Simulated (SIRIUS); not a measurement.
# Si2Ru (P1) in SIRIUS: single point with PBE

Aim: the single point of Si2Ru with PBE.

All numbers are computed with SIRIUS 7.10.0; they aren't measurements. Logs are shortened: lines on timing, memory, paths and dates and some standing lists are left out, and cuts for length are marked. The log counts tension as positive stress, the text compression.

### 1 The cell of the first run

The typed cell holds 3 atoms: a = 4.018 Å, b = 4.018 Å, c = 4.018 Å, α = 60.00°, β = 60.00°, γ = 60.00°.

The cell comes from a database or a generator and needn't be the stable form of this composition.

### 2 Single point, PBE (atoms moved at random, drawn with an rms of 0.05 Å)

sirius.json

```json
{
  "control": {
    "processing_unit": "cpu",
    "verbosity": 2,
    "num_bands_to_print": 20,
    "print_forces": true,
    "print_stress": true
  },
  "parameters": {
    "electronic_structure_method": "pseudopotential",
    "xc_functionals": ["XC_GGA_X_PBE", "XC_GGA_C_PBE"],
    "gk_cutoff": 9.2,
    "pw_cutoff": 18.4,
    "ngridk": [8, 8, 8],
    "shiftk": [0, 0, 0],
    "smearing": "fermi_dirac",
    "smearing_width": 0.0018374661,
    "num_bands": 20,
    "num_mag_dims": 0,
    "num_dft_iter": 100,
    "energy_tol": 1e-08,
    "density_tol": 1e-06
  },
  "iterative_solver": {
    "type": "davidson",
    "min_tolerance": 1e-09,
    "tolerance_scale": [0.1, 0.25]
  },
  "mixer": {
    "type": "anderson",
    "beta": 0.7,
    "max_history": 8
  },
  "settings": {
    "tol_ne": 1e-10,
    "pseudo_grid_cutoff": 6.5
  },
  "unit_cell": {
    "lattice_vectors": [
      [0.0, 0.707106781187, 0.707106781187],
      [0.707106781187, 0.0, 0.707106781187],
      [0.707106781187, 0.707106781187, 0.0]
    ],
    "lattice_vectors_scale": 7.5932909179,
    "atom_coordinate_units": "lattice",
    "atom_types": ["Ru", "Si"],
    "atom_files": {
      "Ru": "Ru.json",
      "Si": "Si.json"
    },
    "atoms": {
      "Ru": [
        [0.006668, -0.015414, 0.003023]
      ],
      "Si": [
        [0.746633, 0.755004, 0.748766],
        [0.260682, 0.239629, 0.261744]
      ]
    }
  }
}
```

Potentials or basis: PseudoDojo 0.4.1 PBE standard (scalar relativistic).

On the command line:

```bash
> upf_to_json Ru.upf
> upf_to_json Si.upf
> OMP_NUM_THREADS=1 sirius.scf --input=sirius.json --output=out.json --task=0
```

Log:

```text
[info] SIRIUS version : 7.10.0
[info] number of MPI ranks           : 1
[info] MPI grid                      : 1 1
[info] maximum number of OMP threads : 1
[fft] FFT context for density and potential
[fft] =====================================
[fft]   comm size                             : 1
[fft]   plane wave cutoff                     : 18.4
[fft]   grid size                             : 48 48 48   total : 110592
[fft]   grid limits                           : -23 24   -23 24   -23 24
[fft]   number of G-vectors within the cutoff : 16324
[fft]   local number of G-vectors             : 16324
[fft]   number of G-shells                    : 882
[fft] FFT context for coarse grid
[fft] =====================================
[fft]   comm size                             : 1
[fft]   plane wave cutoff                     : 18.4
[fft]   grid size                             : 48 48 48   total : 110592
[fft]   grid limits                           : -23 24   -23 24   -23 24
[fft]   number of G-vectors within the cutoff : 16324
[fft]   local number of G-vectors             : 16324
[fft]   number of G-shells                    : 882
[unit cell] lattice vectors
[unit cell]   a1 :       0.0000000000      5.3692674996      5.3692674996
[unit cell]   a2 :       5.3692674996      0.0000000000      5.3692674996
[unit cell]   a3 :       5.3692674996      5.3692674996      0.0000000000
[unit cell] reciprocal lattice vectors
[unit cell]   b1 :      -0.5851063770      0.5851063770      0.5851063770
[unit cell]   b2 :       0.5851063770     -0.5851063770      0.5851063770
[unit cell]   b3 :       0.5851063770      0.5851063770     -0.5851063770
[unit cell] unit cell volume :       309.58158504 [a.u.^3]
[unit cell] 1/sqrt(omega)    :         0.05683455
[unit cell] MT volume        :         0.00000000 ( 0.00%)
[unit cell] IT volume        :       309.58158504 (100.00%)
[unit cell] number of atom types : 2
[unit cell] type id : 0 symbol : Ru mt_radius :  15.830000 num_atoms : 1
[unit cell] type id : 1 symbol : Si mt_radius :  15.090000 num_atoms : 2
[unit cell] total number of atoms : 3
[unit cell] number of symmetry classes : 3
[unit cell] number of PAW atoms : 0
[unit cell] atom id  type id  class id             position                      vector_field
[unit cell] ------------------------------------------------------------------------------------------
[unit cell]      0        0        0      0.00667  -0.01541   0.00302      0.00000   0.00000   0.00000
[unit cell]      1        1        1      0.74663   0.75500   0.74877      0.00000   0.00000   0.00000
[unit cell]      2        1        2      0.26068   0.23963   0.26174      0.00000   0.00000   0.00000
[unit cell] atom id         position (Cartesian, a.u.)
[unit cell] ---------------------------------------------
[unit cell]      0      -0.066531    0.052034   -0.046960
[unit cell]      1       8.074143    8.029197    8.062691
[unit cell]      2       2.692006    2.805045    2.686304
[unit cell] class id : 0 atom id : 0
[unit cell] class id : 1 atom id : 1
[unit cell] class id : 2 atom id : 2
[unit cell] minimum bond length:     4.589085
[unit cell] total number of pseudo wave-functions: 18
[sym] space group number   : 1
[sym] international symbol : P1
[sym] Hall symbol          : P 1
[... 286 lines left out ...]
[diagonalize] average number of iterations: 3.46923
[diagonalize] Lowest band energies
[diagonalize] ik:    0   -2.172898   -1.074367   -1.073599   -1.072861    0.037550    0.296968    0.298401    0.300726    0.400725    0.401103    0.428499    0.629734    0.634784    0.640365    0.644961    0.651968    0.654573    0.672173    0.672541    0.673669
[diagonalize] ik:    1   -2.172894   -1.074440   -1.073636   -1.072877    0.045744    0.277134    0.302570    0.304825    0.396974    0.397206    0.454843    0.560484    0.602964    0.611961    0.633207    0.641859    0.652143    0.704699    0.705696    0.737220
[diagonalize] ik:    2   -2.172886   -1.074626   -1.073713   -1.072913    0.069410    0.239299    0.313730    0.313988    0.392398    0.393292    0.469551    0.511414    0.547826    0.557326    0.621589    0.653702    0.662111    0.752030    0.755883    0.782483
[diagonalize] ik:    3   -2.172877   -1.074823   -1.073779   -1.072949    0.105223    0.198701    0.320623    0.323372    0.399999    0.402817    0.413507    0.495002    0.504881    0.536226    0.639819    0.661566    0.668878    0.805649    0.812300    0.814531
[diagonalize] ik:    4   -2.172873   -1.074907   -1.073804   -1.072964    0.137422    0.166107    0.322113    0.326089    0.391919    0.414689    0.416898    0.465147    0.476442    0.539038    0.662591    0.663703    0.671144    0.816546    0.850462    0.852897
[diagonalize] ...
[diagonalize] ik:  255   -2.172866   -1.074835   -1.073843   -1.073260    0.169579    0.206565    0.236676    0.367999    0.368372    0.393920    0.395486    0.423587    0.434639    0.593590    0.652894    0.752275    0.779416    0.791978    0.792799    0.900345
[diagonalize] ik:  256   -2.172867   -1.074779   -1.073860   -1.073258    0.157350    0.204419    0.257382    0.346555    0.353940    0.403134    0.406801    0.441276    0.445214    0.592641    0.659296    0.719027    0.743427    0.785190    0.827733    0.889242
[diagonalize] ik:  257   -2.172870   -1.074647   -1.073915   -1.073234    0.140976    0.194764    0.291166    0.334931    0.345131    0.407013    0.414275    0.459698    0.472973    0.581624    0.674658    0.684611    0.712978    0.739892    0.866006    0.879057
[diagonalize] ik:  258   -2.172873   -1.074520   -1.073986   -1.073189    0.131984    0.180422    0.311383    0.322435    0.380026    0.409788    0.417637    0.473004    0.481661    0.551359    0.664248    0.670135    0.685402    0.773805    0.846909    0.857760
[diagonalize] ik:  259   -2.172874   -1.074470   -1.074017   -1.073167    0.129678    0.173487    0.316662    0.320905    0.400643    0.416510    0.419221    0.470634    0.483198    0.533535    0.658445    0.662883    0.670882    0.825333    0.842200    0.845528
[find] Charges and magnetic moments
[find] --------------------------------------------------------------------------------
[find] total charge          : 24.000000
[find] Energy
[find] --------------------------------------------------------------------------------
[find] valence_eval_sum               :      -5.58920126
[find] <rho|V^{XC}>                   :     -17.40643126
[find] <rho|E^{XC}>                   :     -20.26956663
[find] <mag|B^{XC}>                   :       0.00000000
[find] <rho|V^{H}>                    :      56.93384298
[find] one-electron contribution      :     -45.11661297 (Ha),     -90.23322595 (Ry)
[find] hartree contribution           :      28.46692149
[find] xc contribution                :     -20.26956663
[find] ewald contribution             :     -72.64990948
[find] PAW contribution               :       0.00000000
[find] smearing (-TS)                 :      -0.00072049
[find] SCF correction                 :       0.00000510
[find] Total energy                   :    -109.56916248 (Ha),    -219.13832497 (Ry)
[find] Free energy (E-TS)             :    -109.56988298 (Ha),    -219.13976595 (Ry)
[find] band gap (eV)                  :       0.00000000
[find] Efermi                         :       0.48165903
[find] iteration : 10, RMS : 9.943479713597e-08, energy difference : -6.020840714882e-09
[find] Hartree energy of density residual : 4.422528944536e-12
[find] bands are converged : true
[find] iterative solver converged : true
[find] converged after 11 SCF iterations!
[find] Charges and magnetic moments
[find] --------------------------------------------------------------------------------
[find] total charge          : 24.000000
[find] Energy
[find] --------------------------------------------------------------------------------
[find] valence_eval_sum               :      -5.58920126
[find] <rho|V^{XC}>                   :     -17.40643126
[find] <rho|E^{XC}>                   :     -20.26956663
[find] <mag|B^{XC}>                   :       0.00000000
[find] <rho|V^{H}>                    :      56.93384298
[find] one-electron contribution      :     -45.11661297 (Ha),     -90.23322595 (Ry)
[find] hartree contribution           :      28.46692149
[find] xc contribution                :     -20.26956663
[find] ewald contribution             :     -72.64990948
[find] PAW contribution               :       0.00000000
[find] smearing (-TS)                 :      -0.00072049
[find] SCF correction                 :       0.00000510
[find] Total energy                   :    -109.56916248 (Ha),    -219.13832497 (Ry)
[find] Free energy (E-TS)             :    -109.56988298 (Ha),    -219.13976595 (Ry)
[find] band gap (eV)                  :       0.00000000
[find] Efermi                         :       0.48165903
[ground_state] === stress tensor components [kbar] ===
[ground_state] === stress_kin ===
[ground_state] -22795.284119    0.783813  -11.390882
[ground_state]     0.783813-22791.541509    0.855952
[ground_state]   -11.390882    0.855952-22793.858847
[ground_state] === stress_har ===
[ground_state] -9014.853388  -12.225024  252.868677
[ground_state]   -12.225024-9018.585811  -22.418094
[ground_state]   252.868677  -22.418094-9020.031564
[ground_state] === stress_ewald ===
[ground_state] 23027.535615  -36.916797  759.366345
[ground_state]   -36.91679723006.724632  -67.630655
[ground_state]   759.366345  -67.63065523008.407488
[ground_state] === stress_vloc ===
[ground_state] 15331.740113   47.896473 -985.750387
[ground_state]    47.89647315353.805160   87.831167
[ground_state]  -985.750387   87.83116715354.584016
[ground_state] === stress_xc ===
[ground_state] -2577.705325   -0.071942    1.493490
[ground_state]    -0.071942-2577.767321   -0.134694
[ground_state]     1.493490   -0.134694-2577.744309
[ground_state] === stress_core ===
[ground_state]  7549.470108    0.057994   -1.131362
[ground_state]     0.057994 7549.529997    0.104218
[ground_state]    -1.131362    0.104218 7549.483459
[ground_state] === stress_nonloc ===
[ground_state] -11520.341019   -0.614716   11.783519
[ground_state]    -0.614716-11520.674089   -1.052022
[ground_state]    11.783519   -1.052022-11520.577664
[ground_state] === stress_us_nl ===
[ground_state] -11520.341019   -0.614716   11.783519
[ground_state]    -0.614716-11520.674089   -1.052022
[ground_state]    11.783519   -1.052022-11520.577664
[ground_state] === stress_total ===
[ground_state]     0.561984   -1.090200   27.239400
[ground_state]    -1.090200    1.491059   -2.444128
[ground_state]    27.239400   -2.444128    0.262579
[ground_state] ==== total Forces in Ha/bohr =====
[ground_state] atom:    0, force:       0.0062850     -0.0002385      0.0033120
[ground_state] atom:    1, force:      -0.0036152      0.0053916     -0.0019001
[ground_state] atom:    2, force:      -0.0026762     -0.0051527     -0.0014161
[ground_state] ==== ultrasoft contribution from Qij =====
[ground_state] atom:    0, force:       0.0000000      0.0000000      0.0000000
[ground_state] atom:    1, force:       0.0000000      0.0000000      0.0000000
[ground_state] atom:    2, force:       0.0000000      0.0000000      0.0000000
[ground_state] ==== non-local contribution from Beta-projector =====
[ground_state] atom:    0, force:      -0.0080982      0.0003422     -0.0047060
[ground_state] atom:    1, force:      -0.0105772      0.0083853     -0.0062294
[ground_state] atom:    2, force:      -0.0092277     -0.0074821     -0.0056399
[ground_state] ==== contribution from local potential =====
[ground_state] atom:    0, force:      -0.1144832      0.0049077     -0.0658178
[ground_state] atom:    1, force:       0.0778278     -0.0932459      0.0439852
[ground_state] atom:    2, force:       0.0622439      0.0871976      0.0370234
[ground_state] ==== contribution from core density =====
[ground_state] atom:    0, force:       0.0008169     -0.0000364      0.0004890
[ground_state] atom:    1, force:       0.0008081     -0.0007433      0.0004737
[ground_state] atom:    2, force:       0.0006871      0.0006753      0.0004197
[ground_state] ==== Ewald forces from ions =====
[ground_state] atom:    0, force:       0.1280536     -0.0054520      0.0733489
[ground_state] atom:    1, force:      -0.0716741      0.0909955     -0.0401296
[ground_state] atom:    2, force:      -0.0563795     -0.0855436     -0.0332194
[~DFT_ground_state] local op. applied: 142570
[~DFT_ground_state] evp. work count: 28849.1
[~DFT_ground_state] number of iterative solver steps: 11039
```

It took 8.1 min on 1 thread of Arm Neoverse V1, shared host; peak memory 2.3 GiB.

What came out:

```
Free energy            : -2981.5484 eV
Pressure               : -0.1 GPa
Largest force          : 0.366 eV/Å
Band gap on the k mesh : none (metal or under the smearing width)
```

Forces in eV/Å, atoms in the order of the input:
```
Ru   0.323 -0.012  0.170
Si  -0.186  0.277 -0.098
Si  -0.138 -0.265 -0.073
```
